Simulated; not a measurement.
# WS2: O on a S site

Aim: put O on a S site into a supercell of WS2 (P6_3/mmc host), relax it, and see where its spin, its levels and any extra charge sit.

The COD entry's cell or inner coordinates are ideal or old and differ from later refinements, so a difference from it is no clean test against experiment.

Computed with an electronic-structure code (DFT PBE, scalar-relativistic, plane waves, PAW, unless a step's input says otherwise).

## (1) Starting point

The structure is hexagonal, space group P6_3/mmc (No. 194). The conventional cell has a = 3.180 Å, b = 3.180 Å, c = 12.500 Å, α = 90.00°, β = 90.00°, γ = 120.00°. Around W (site symmetry -6m2) lie 6 S at 2.41 Å. S (site symmetry 3m) is surrounded by 3 W at 2.41 Å.

As a file:

```
CELL_PARAMETERS angstrom
9.54000 0.00000 0.00000
-4.77000 8.26188 0.00000
0.00000 0.00000 12.50000
ATOMIC_POSITIONS crystal
W 0.11111 0.22222 0.25000
W 0.11111 0.55556 0.25000
W 0.11111 0.88889 0.25000
W 0.44444 0.22222 0.25000
W 0.44444 0.55556 0.25000
W 0.44444 0.88889 0.25000
W 0.77778 0.22222 0.25000
W 0.77778 0.55556 0.25000
W 0.77778 0.88889 0.25000
W 0.22222 0.11111 0.75000
W 0.22222 0.44444 0.75000
W 0.22222 0.77778 0.75000
W 0.55556 0.11111 0.75000
W 0.55556 0.44444 0.75000
W 0.55556 0.77778 0.75000
W 0.88889 0.11111 0.75000
W 0.88889 0.44444 0.75000
W 0.88889 0.77778 0.75000
S 0.11111 0.22222 0.62500
S 0.11111 0.55556 0.62500
S 0.11111 0.88889 0.62500
S 0.44444 0.22222 0.62500
S 0.44444 0.55556 0.62500
S 0.44444 0.88889 0.62500
S 0.77778 0.22222 0.62500
S 0.77778 0.55556 0.62500
S 0.77778 0.88889 0.62500
S 0.22222 0.11111 0.12500
S 0.22222 0.44444 0.12500
S 0.22222 0.77778 0.12500
S 0.55556 0.11111 0.12500
S 0.55556 0.44444 0.12500
S 0.55556 0.77778 0.12500
S 0.88889 0.11111 0.12500
S 0.88889 0.44444 0.12500
S 0.88889 0.77778 0.12500
S 0.11111 0.22222 0.87500
S 0.11111 0.55556 0.87500
S 0.11111 0.88889 0.87500
S 0.44444 0.22222 0.87500
S 0.44444 0.55556 0.87500
S 0.44444 0.88889 0.87500
S 0.77778 0.22222 0.87500
S 0.77778 0.55556 0.87500
S 0.77778 0.88889 0.87500
S 0.22222 0.11111 0.37500
S 0.22222 0.44444 0.37500
S 0.22222 0.77778 0.37500
S 0.55556 0.11111 0.37500
S 0.55556 0.44444 0.37500
S 0.55556 0.77778 0.37500
S 0.88889 0.11111 0.37500
S 0.88889 0.44444 0.37500
S 0.88889 0.77778 0.37500
```

The runs take a perfect supercell of 54 atoms; the defect goes to fractional position (0.111, 0.222, 0.625).

## (2) The perfect supercell

Contents of input.yaml:

```yaml
crystal:
  lattice:
    - [9.54, 0.0, 0.0]
    - [-4.77, 8.261882, 0.0]
    - [0.0, 0.0, 12.5]
  atoms:
    - { symbol: W, position: [0.111111, 0.222222, 0.25] }
    - { symbol: W, position: [0.111111, 0.555556, 0.25] }
    - { symbol: W, position: [0.111111, 0.888889, 0.25] }
    - { symbol: W, position: [0.444444, 0.222222, 0.25] }
    - { symbol: W, position: [0.444444, 0.555556, 0.25] }
    - { symbol: W, position: [0.444444, 0.888889, 0.25] }
    - { symbol: W, position: [0.777778, 0.222222, 0.25] }
    - { symbol: W, position: [0.777778, 0.555556, 0.25] }
    - { symbol: W, position: [0.777778, 0.888889, 0.25] }
    - { symbol: W, position: [0.222222, 0.111111, 0.75] }
    - { symbol: W, position: [0.222222, 0.444444, 0.75] }
    - { symbol: W, position: [0.222222, 0.777778, 0.75] }
    - { symbol: W, position: [0.555556, 0.111111, 0.75] }
    - { symbol: W, position: [0.555556, 0.444444, 0.75] }
    - { symbol: W, position: [0.555556, 0.777778, 0.75] }
    - { symbol: W, position: [0.888889, 0.111111, 0.75] }
    - { symbol: W, position: [0.888889, 0.444444, 0.75] }
    - { symbol: W, position: [0.888889, 0.777778, 0.75] }
    - { symbol: S, position: [0.111111, 0.222222, 0.625] }
    - { symbol: S, position: [0.111111, 0.555556, 0.625] }
    - { symbol: S, position: [0.111111, 0.888889, 0.625] }
    - { symbol: S, position: [0.444444, 0.222222, 0.625] }
    - { symbol: S, position: [0.444444, 0.555556, 0.625] }
    - { symbol: S, position: [0.444444, 0.888889, 0.625] }
    - { symbol: S, position: [0.777778, 0.222222, 0.625] }
    - { symbol: S, position: [0.777778, 0.555556, 0.625] }
    - { symbol: S, position: [0.777778, 0.888889, 0.625] }
    - { symbol: S, position: [0.222222, 0.111111, 0.125] }
    - { symbol: S, position: [0.222222, 0.444444, 0.125] }
    - { symbol: S, position: [0.222222, 0.777778, 0.125] }
    - { symbol: S, position: [0.555556, 0.111111, 0.125] }
    - { symbol: S, position: [0.555556, 0.444444, 0.125] }
    - { symbol: S, position: [0.555556, 0.777778, 0.125] }
    - { symbol: S, position: [0.888889, 0.111111, 0.125] }
    - { symbol: S, position: [0.888889, 0.444444, 0.125] }
    - { symbol: S, position: [0.888889, 0.777778, 0.125] }
    - { symbol: S, position: [0.111111, 0.222222, 0.875] }
    - { symbol: S, position: [0.111111, 0.555556, 0.875] }
    - { symbol: S, position: [0.111111, 0.888889, 0.875] }
    - { symbol: S, position: [0.444444, 0.222222, 0.875] }
    - { symbol: S, position: [0.444444, 0.555556, 0.875] }
    - { symbol: S, position: [0.444444, 0.888889, 0.875] }
    - { symbol: S, position: [0.777778, 0.222222, 0.875] }
    - { symbol: S, position: [0.777778, 0.555556, 0.875] }
    - { symbol: S, position: [0.777778, 0.888889, 0.875] }
    - { symbol: S, position: [0.222222, 0.111111, 0.375] }
    - { symbol: S, position: [0.222222, 0.444444, 0.375] }
    - { symbol: S, position: [0.222222, 0.777778, 0.375] }
    - { symbol: S, position: [0.555556, 0.111111, 0.375] }
    - { symbol: S, position: [0.555556, 0.444444, 0.375] }
    - { symbol: S, position: [0.555556, 0.777778, 0.375] }
    - { symbol: S, position: [0.888889, 0.111111, 0.375] }
    - { symbol: S, position: [0.888889, 0.444444, 0.375] }
    - { symbol: S, position: [0.888889, 0.777778, 0.375] }
basis:
  ecutwfc: 420
  fft_grid_basis: typed
kpoints:
  mp_grid: { grid: [3, 3, 1] }
hamiltonian:
  xc: pbe
  pseudopotentials: { kind: paw }
scf:
  occupations: { method: gaussian, width: 0.05 }
output:
  forces: true
  stress: false
  eigenvalues: true
  bader: false
  write_density: true
  volumetric_format: npy
```

Command:

```console
$ dft run input.yaml --threads 8 --pin off --max-ram 16384MiB --backend cpu --events-out ev --progress --plain --runs-dir out
```

Log, shortened:

```text
Warning: the atoms were moved onto the symmetric positions of the space group found under crystal.symmetry.tolerance 1.0e-5 (fractional; no operation is sought that the atoms, as they stand in a round, miss by more than twice it, and no atom is moved by as much as it), and the run uses [...]
Warning: RAYON_NUM_THREADS=8 ignored (pool sized by the plan → 8); use --threads N
[...]
Pseudopotentials: kind: paw
Pseudopotential: W, paw, valence charge 14, recommended cutoff 420 eV (normal), W.paw
Pseudopotential: S, paw, valence charge 6, recommended cutoff 420 eV (normal), S.paw
Functional definition: PBE
[...]
Crystal: 54 atoms, lattice volume = 985.229 Å³
Basis set: ecut = 420 eV, 19181 PW (Γ), exchange–correlation on 128×128×180 points (8 copies of the dense FFT grid, shifted against one another)
[...]
k-points: 3 of 9
[...]
SCF iter   1: F=—  HF=-219444.885369 eV  |F-HF|=—  |Δ(HF+E_count)|=         —  Δρ=5.01e-3  dr2=1.28e-1  ethr=1.77e-3  ⟨swp⟩=6.0  Hψ=3605  notcnv=0
[...]
SCF iter   7: F=-219444.968546 eV  HF=-219444.968546 eV  |F-HF|=1.50e-8  |Δ(HF+E_count)|=   2.23e-7  Δρ=8.68e-7  dr2=1.22e-8  ethr=2.14e-11  ⟨swp⟩=9.7  Hψ=3632  notcnv=0
[...]
SCF converged after 7 iterations
Free energy (F): -219444.968546 eV
[...]
E sigma→0 (E₀):  -219444.968546 eV
Fermi energy:    11.836224 eV
[...]
--- Forces (eV/Å), atoms counted from 1 ---
  atom   1  W      0.00000000    -0.00000000    -0.00000000
  atom   2  W      0.00000000    -0.00000000    -0.00000000
  atom   3  W      0.00000000    -0.00000000    -0.00000000
  atom   4  W     -0.00000000    -0.00000000    -0.00000000
  atom   5  W     -0.00000000    -0.00000000    -0.00000000
  atom   6  W     -0.00000000    -0.00000000    -0.00000000
  atom   7  W      0.00000000    -0.00000000    -0.00000000
  atom   8  W     -0.00000000    -0.00000000    -0.00000000
[...]
--- Band table (eV) ---
[...]
```

It took 8.5 s on 8 threads of Intel Xeon Platinum 8259CL at 2.50GHz (Skylake/Cascade Lake), shared host; peak memory 4 GiB.

## (3) Relaxing the defect cell

Atoms within 3.2 Å of the site are nudged at random by about 0.03 Å, and the nearest get small starting moments, so that symmetry and spin can break.

input.yaml, as its differences from that of step 2:

```diff
@@ -15,4 +15,4 @@
     - { symbol: W, position: [0.777778, 0.888889, 0.25] }
-    - { symbol: W, position: [0.222222, 0.111111, 0.75] }
-    - { symbol: W, position: [0.222222, 0.444444, 0.75] }
+    - { symbol: W, position: [0.2205060966, 0.108369216, 0.7538623749], spin: 0.5 }
+    - { symbol: W, position: [0.2231418975, 0.4453907941, 0.7488267216], spin: 0.5 }
     - { symbol: W, position: [0.222222, 0.777778, 0.75] }
@@ -21,14 +21,14 @@
     - { symbol: W, position: [0.555556, 0.777778, 0.75] }
-    - { symbol: W, position: [0.888889, 0.111111, 0.75] }
+    - { symbol: W, position: [0.8887602813, 0.1133905897, 0.7485936449], spin: 0.5 }
     - { symbol: W, position: [0.888889, 0.444444, 0.75] }
     - { symbol: W, position: [0.888889, 0.777778, 0.75] }
-    - { symbol: S, position: [0.111111, 0.222222, 0.625] }
-    - { symbol: S, position: [0.111111, 0.555556, 0.625] }
-    - { symbol: S, position: [0.111111, 0.888889, 0.625] }
-    - { symbol: S, position: [0.444444, 0.222222, 0.625] }
-    - { symbol: S, position: [0.444444, 0.555556, 0.625] }
+    - { symbol: O, position: [0.1185338583, 0.2253151734, 0.6228810762], spin: 0.5 }
+    - { symbol: S, position: [0.1109765828, 0.5496188161, 0.6279467489] }
+    - { symbol: S, position: [0.1057006323, 0.8864776078, 0.624987975] }
+    - { symbol: S, position: [0.4428445362, 0.2215586589, 0.6234994636] }
+    - { symbol: S, position: [0.4487730196, 0.5585333144, 0.6240940153] }
     - { symbol: S, position: [0.444444, 0.888889, 0.625] }
-    - { symbol: S, position: [0.777778, 0.222222, 0.625] }
+    - { symbol: S, position: [0.7818154069, 0.2236850497, 0.6277934232] }
     - { symbol: S, position: [0.777778, 0.555556, 0.625] }
-    - { symbol: S, position: [0.777778, 0.888889, 0.625] }
+    - { symbol: S, position: [0.7736511569, 0.8863860829, 0.6255095227] }
     - { symbol: S, position: [0.222222, 0.111111, 0.125] }
@@ -42,3 +42,3 @@
     - { symbol: S, position: [0.888889, 0.777778, 0.125] }
-    - { symbol: S, position: [0.111111, 0.222222, 0.875] }
+    - { symbol: S, position: [0.1089891542, 0.217232968, 0.8756426409] }
     - { symbol: S, position: [0.111111, 0.555556, 0.875] }
@@ -60,2 +60,4 @@
     - { symbol: S, position: [0.888889, 0.777778, 0.375] }
+magnetization:
+  spin_polarized: true
 basis:
@@ -73,5 +75,10 @@
   stress: false
-  eigenvalues: true
+  eigenvalues: false
   bader: false
-  write_density: true
+  write_density: false
   volumetric_format: npy
+  populations: true
+relax:
+  adjacent_minimum: "off"
+  max_steps: 30
+  f_tol: 0.05
```

Command:

```console
$ dft run input.yaml --threads 8 --pin off --max-ram 16384MiB --backend cpu --events-out ev --progress --plain --runs-dir out
```

Log:

```text
settings of this run that can trade accuracy for cost: output.eigenvalues: false. Do not mix this run's numbers with those of runs without the same settings; the input reference describes each key
Warning: RAYON_NUM_THREADS=8 ignored (pool sized by the plan → 8); use --threads N
Engine: dft, x86_64-unknown-linux-gnu
[... 2 set-up lines as earlier in the session ...]
Pseudopotential: O, paw, valence charge 6, recommended cutoff 420 eV (normal), O.paw
[... 2 set-up lines as earlier in the session ...]
  parameter kappa = 0.804
  parameter beta = 0.06672455060314922
  exchange = pbe_x(kappa = kappa, mu = beta*pi^2/3)
  correlation = pbe_c(beta = beta)
Crystal: 54 atoms, lattice volume = 985.229 Å³
Basis set: ecut = 420 eV, 19181 PW (Γ), exchange–correlation on 128×128×180 points (8 copies of the dense FFT grid, shifted against one another)
Bands: 289, of which v1, the nominal top of the filled ones, is band 234 counted from 1 (233 counted from 0)
Symmetry: 1 space group operations
Space group: P1 (ITA 1), of the structure as read, at distance tolerance 1.0e-4 Å
Magnetic group: BNS 1.1 (UNI 1), of the structure as read, at distance tolerance 1.0e-4 Å
k-points: 5 of 9 (time reversal used)
Non-local potential: W, projectors of the file, l = 0: 3, l = 1: 2, l = 2: 2, l = 3: 1
Non-local potential: O, projectors of the file, l = 0: 2, l = 1: 2, l = 2: 1
Non-local potential: S, projectors of the file, l = 0: 2, l = 1: 2, l = 2: 2
PAW form: soft (Blöchl's): semilocal exchange-correlation on the pseudo side does not see the compensation charge
PAW one-centre angular grid: W, 590 points (default); XC on 64 Gauss nodes
PAW one-centre angular grid: O, 110 points (default); XC on 64 Gauss nodes
PAW one-centre angular grid: S, 110 points (default); XC on 64 Gauss nodes
Starting moments: Σ|m| = 2 μB on 4 of 54 sites
Initial wavefunctions: pseudopotential atomic-orbital guess
Functional: x = pbe(κ = 0.804, μ = 0.2195149727645171), c = pbe(β = 0.06672455060314922)
SCF iter   1: F=—  HF=-219116.570944 eV  |F-HF|=—  |Δ(HF+E_count)|=         —  Δρ=2.84e-2 (↑2.84e-2 ↓2.44e-2)  dr2=4.13e1  dr2_m=1.75e-1  M=0.000 μB ∫|m|=1.069 μB  β_m=0.30  ethr=3.10e-3  ⟨swp⟩=6.0  Hψ=12108  notcnv=0
Mixer restart at iter 1: flushing history
preconditioner: auto → Resta (q_TF=auto, 2.410 Å⁻¹)  ε∞=7.1  [insulator: Δε(μ)=0.674 eV  Ē_g=8.638 eV  σ=0.050 eV  W_gap=1.00  n_scr=236 (ndim 8)  ℏωp=21.3 eV  f_vac=0.007  D(μ)=0.00/eV (n_scr^D=0)  ε∞_Penn≈7.1]
spin=Collinear: Resta preconditioning applied to the charge; magnetization (m = ρ↑ − ρ↓) channel mixes plain (no charge-response kernel on spin).
SCF iter   2: F=—  HF=-219110.532998 eV  |F-HF|=—  |Δ(HF+E_count)|=    6.04e0  Δρ=1.74e-2 (↑1.74e-2 ↓1.55e-2)  dr2=1.55e1  dr2_m=1.14e-1  M=0.000 μB ∫|m|=0.879 μB  β_m=0.50  ethr=3.10e-3  ⟨swp⟩=2.0  Hψ=5000  notcnv=0  defer=500
SCF iter   3: F=—  HF=-219107.228261 eV  |F-HF|=—  |Δ(HF+E_count)|=    3.30e0  Δρ=6.15e-3 (↑5.62e-3 ↓6.15e-3)  dr2=1.70e0  dr2_m=2.08e-2  M=0.000 μB ∫|m|=0.546 μB  β_m=0.63  ethr=3.10e-3  ⟨swp⟩=3.3  Hψ=4424  notcnv=0  defer=490
SCF iter   4: F=—  HF=-219107.432201 eV  |F-HF|=—  |Δ(HF+E_count)|=   2.04e-1  Δρ=2.04e-3 (↑1.73e-3 ↓2.04e-3)  dr2=2.60e-1  dr2_m=3.05e-3  M=0.000 μB ∫|m|=0.262 μB  β_m=0.73  ethr=3.62e-4  ⟨swp⟩=2.8  Hψ=4637  notcnv=0  defer=491
SCF iter   5: F=—  HF=-219107.447897 eV  |F-HF|=—  |Δ(HF+E_count)|=         —  Δρ=8.99e-4 (↑8.99e-4 ↓8.26e-4)  dr2=6.73e-2  dr2_m=6.75e-4  M=0.000 μB ∫|m|=0.087 μB  β_m=0.73  ethr=5.56e-5  ⟨swp⟩=2.3  Hψ=4570  notcnv=0  defer=491
SCF iter   6: F=—  HF=-219107.457495 eV  |F-HF|=—  |Δ(HF+E_count)|=   9.60e-3  Δρ=6.21e-4 (↑6.21e-4 ↓5.64e-4)  dr2=3.32e-2  dr2_m=9.06e-5  M=0.000 μB ∫|m|=0.039 μB  β_m=0.70  ethr=1.44e-5  ⟨swp⟩=2.0  Hψ=4553  notcnv=0  defer=491
[... 122 lines left out ...]
    - { symbol: S, position: [0.7823779058221063, 0.8936638769363585, 0.6232941054780019] }
    - { symbol: S, position: [0.22235859305916766, 0.11080950240316549, 0.12439990441923104] }
    - { symbol: S, position: [0.2223614678992341, 0.44450192619697, 0.12440235479107971] }
    - { symbol: S, position: [0.22224623318884124, 0.7775909635227621, 0.12449530135759102] }
    - { symbol: S, position: [0.5555770932866236, 0.11092352073610752, 0.12449731672000025] }
    - { symbol: S, position: [0.5555339573619776, 0.4442474493410154, 0.12442015670482702] }
    - { symbol: S, position: [0.555576021623784, 0.7776028088400176, 0.12449664652984867] }
    - { symbol: S, position: [0.8886669466786667, 0.11080873653067765, 0.12440332173911435] }
    - { symbol: S, position: [0.8889296773182881, 0.4442371033877715, 0.12442525102322645] }
    - { symbol: S, position: [0.8889265350018862, 0.7776393921731948, 0.12442070579389286] }
    - { symbol: S, position: [0.11113982857078182, 0.22209965405510038, 0.8826401633665677] }
    - { symbol: S, position: [0.11303664324732421, 0.5561399179605461, 0.8734069609878994] }
    - { symbol: S, position: [0.11303983111696897, 0.8899360392945752, 0.8734056230246763] }
    - { symbol: S, position: [0.44329667562549696, 0.2201991065378994, 0.8733991556851466] }
    - { symbol: S, position: [0.44330401666578456, 0.556139305868281, 0.8734070917724982] }
    - { symbol: S, position: [0.44448502648903426, 0.888758123926106, 0.872248923728736] }
    - { symbol: S, position: [0.7770901696433364, 0.22018572731248628, 0.8734105112823474] }
    - { symbol: S, position: [0.777816533254917, 0.5554264308411585, 0.8738630760875514] }
    - { symbol: S, position: [0.7770950891271264, 0.8899272104520797, 0.8734081375445643] }
    - { symbol: S, position: [0.22199234903866477, 0.11117466807712066, 0.3753325757833909] }
    - { symbol: S, position: [0.22199100537178396, 0.443759991956513, 0.37534461201746994] }
    - { symbol: S, position: [0.2221836024882423, 0.777563541983984, 0.37535427875069743] }
    - { symbol: S, position: [0.5556026550866077, 0.11098570140475014, 0.3753556263119938] }
    - { symbol: S, position: [0.5555203379694889, 0.44423622290936315, 0.37533421981418635] }
    - { symbol: S, position: [0.5556048995617839, 0.7775710767995733, 0.37535933870839333] }
    - { symbol: S, position: [0.8894170156769342, 0.11118255901021187, 0.3753490817285829] }
    - { symbol: S, position: [0.8889400510503556, 0.44423430484372023, 0.3753377851487155] }
    - { symbol: S, position: [0.8889380798988363, 0.7776522826683485, 0.3753363919137111] }
--- Löwdin populations: 54 sites ---
  site symbol       q [e]    m [muB]
     0      W     13.5303    -0.0000
     1      W     13.5303     0.0000
     2      W     13.5303    -0.0000
     3      W     13.5303    -0.0000
     4      W     13.5303    -0.0000
     5      W     13.5304    -0.0000
     6      W     13.5303    -0.0000
     7      W     13.5308     0.0000
     8      W     13.5303     0.0000
     9      W     13.3706     0.0000
    10      W     13.3707     0.0000
    11      W     13.5304     0.0000
    12      W     13.5304     0.0000
    13      W     13.5286    -0.0000
    14      W     13.5304     0.0000
    15      W     13.3707    -0.0000
    16      W     13.5286    -0.0000
    17      W     13.5286    -0.0000
    18      O      6.5946    -0.0000
    19      S      6.1290     0.0000
    20      S      6.1290     0.0000
    21      S      6.1290     0.0000
    22      S      6.1290     0.0000
    23      S      6.1114    -0.0000
    24      S      6.1289     0.0000
    25      S      6.1192    -0.0000
    26      S      6.1290     0.0000
    27      S      6.1187    -0.0000
    28      S      6.1187    -0.0000
    29      S      6.1189     0.0000
    30      S      6.1189     0.0000
    31      S      6.1190     0.0000
    32      S      6.1189     0.0000
    33      S      6.1187     0.0000
    34      S      6.1190    -0.0000
    35      S      6.1190    -0.0000
    36      S      6.1278    -0.0000
    37      S      6.1135    -0.0000
    38      S      6.1135     0.0000
    39      S      6.1135    -0.0000
    40      S      6.1135     0.0000
    41      S      6.1052    -0.0000
    42      S      6.1135     0.0000
    43      S      6.1290    -0.0000
    44      S      6.1135    -0.0000
    45      S      6.1132     0.0000
    46      S      6.1132     0.0000
    47      S      6.1175     0.0000
    48      S      6.1175     0.0000
    49      S      6.1159     0.0000
    50      S      6.1175     0.0000
    51      S      6.1132     0.0000
    52      S      6.1159     0.0000
    53      S      6.1159     0.0000
  spilling = 0.008944 (of n_electrons = 468.000000)
settings of this run that can trade accuracy for cost: output.eigenvalues: false. Do not mix this run's numbers with those of runs without the same settings; the input reference describes each key
```

It took 5.6 min on 8 threads of Intel Xeon Platinum 8259CL at 2.50GHz (Skylake/Cascade Lake), shared host; peak memory 9.2 GiB.

| step | energy from step 1 (eV) | largest force component (eV/Å) |
| --- | --- | --- |
| 1 | 0.000 | 4.621 |
| 2 | -1.221 | 3.184 |
| 3 | -1.729 | 0.721 |
| 4 | -1.809 | 0.188 |
| 5 | -1.817 | 0.018 |

(Continued in part 2 of 3.)
